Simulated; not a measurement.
# MnCo under changes of volume

One of the cells (11.618 Å³/atom); the others are scaled copies at fixed shape and fractional positions:

```
Co Mn
1.0
     2.85360    0.00000    0.00000
     0.00000    2.85360    0.00000
     0.00000    0.00000    2.85360
Co Mn
1 1
Direct
  0.50000 0.50000 0.50000
  0.00000 0.00000 0.00000
```

The cell comes from a database or a generator and needn't be the stable form of this composition.

* Program: an electronic-structure code
* Functional: PBEsol
* Potentials or basis: built-in PAW
* Cutoff: 420 eV (not typed: the program's choice for these potentials)
* k mesh: 9 × 9 × 9
* Occupations: fermi-dirac, width 0.05 eV
* Spin: collinear spin, ferromagnetic start
* Starting moments: [2.0, 4.0] μB

| volume (Å³/atom) | energy over the lowest point (meV/atom) | pressure (GPa) | moment (μB per cell) |
| --- | --- | --- | --- |
| 10.921 | 1.48 | 3.4 | 3.96 |
| 11.154 | 0.00 | -1.2 | 3.99 |
| 11.386 | 4.83 | -5.5 | 4.01 |
| 11.618 | ? | ? | ? |
| 11.851 | 31.90 | -12.8 | 4.04 |
| 12.083 | 52.81 | -15.8 | 4.05 |
| 12.316 | 77.75 | -18.4 | 4.06 |

Task: What does the run at 11.618 Å³/atom give?

Result: Energy over the lowest point 15.69 meV/atom; pressure -9.4 GPa; moment 4.02 μB per cell.

Worked out: A Birch-Murnaghan fit of order 3 (a polynomial in V^(-2/3)) to the other rows has its minimum at 11.09 Å³/atom with B0 = V·E''(V) = 224 GPa and B' = 4.5. It gives 15.76 meV/atom at 11.618 Å³/atom, against the run's 15.69, and -dE/dV = -9.4 GPa, against -9.4. A parabola through the other rows of the moment, of slope 0.0692 μB per Å³/atom there, gives 4.03 μB, against the run's 4.02.

Energies are extrapolated to zero smearing.

Caveats: the PAW data sets come from PBE, with cores solved anew for the run's functional, which leaves a small shift of forces and pressure.

Timing: 7 timed runs behind this (PBEsol single point; inputs of 2 atoms) took 2 to 2.3 s of wall time each (median 2.1 s), on 2 threads of Arm Neoverse V2. Launch command: `dft run input.yaml --threads 2 --pin off --max-ram 5632MiB --backend cpu --events-out ev --progress --plain --runs-dir out`. The hosts were shared, and the program was a development build.
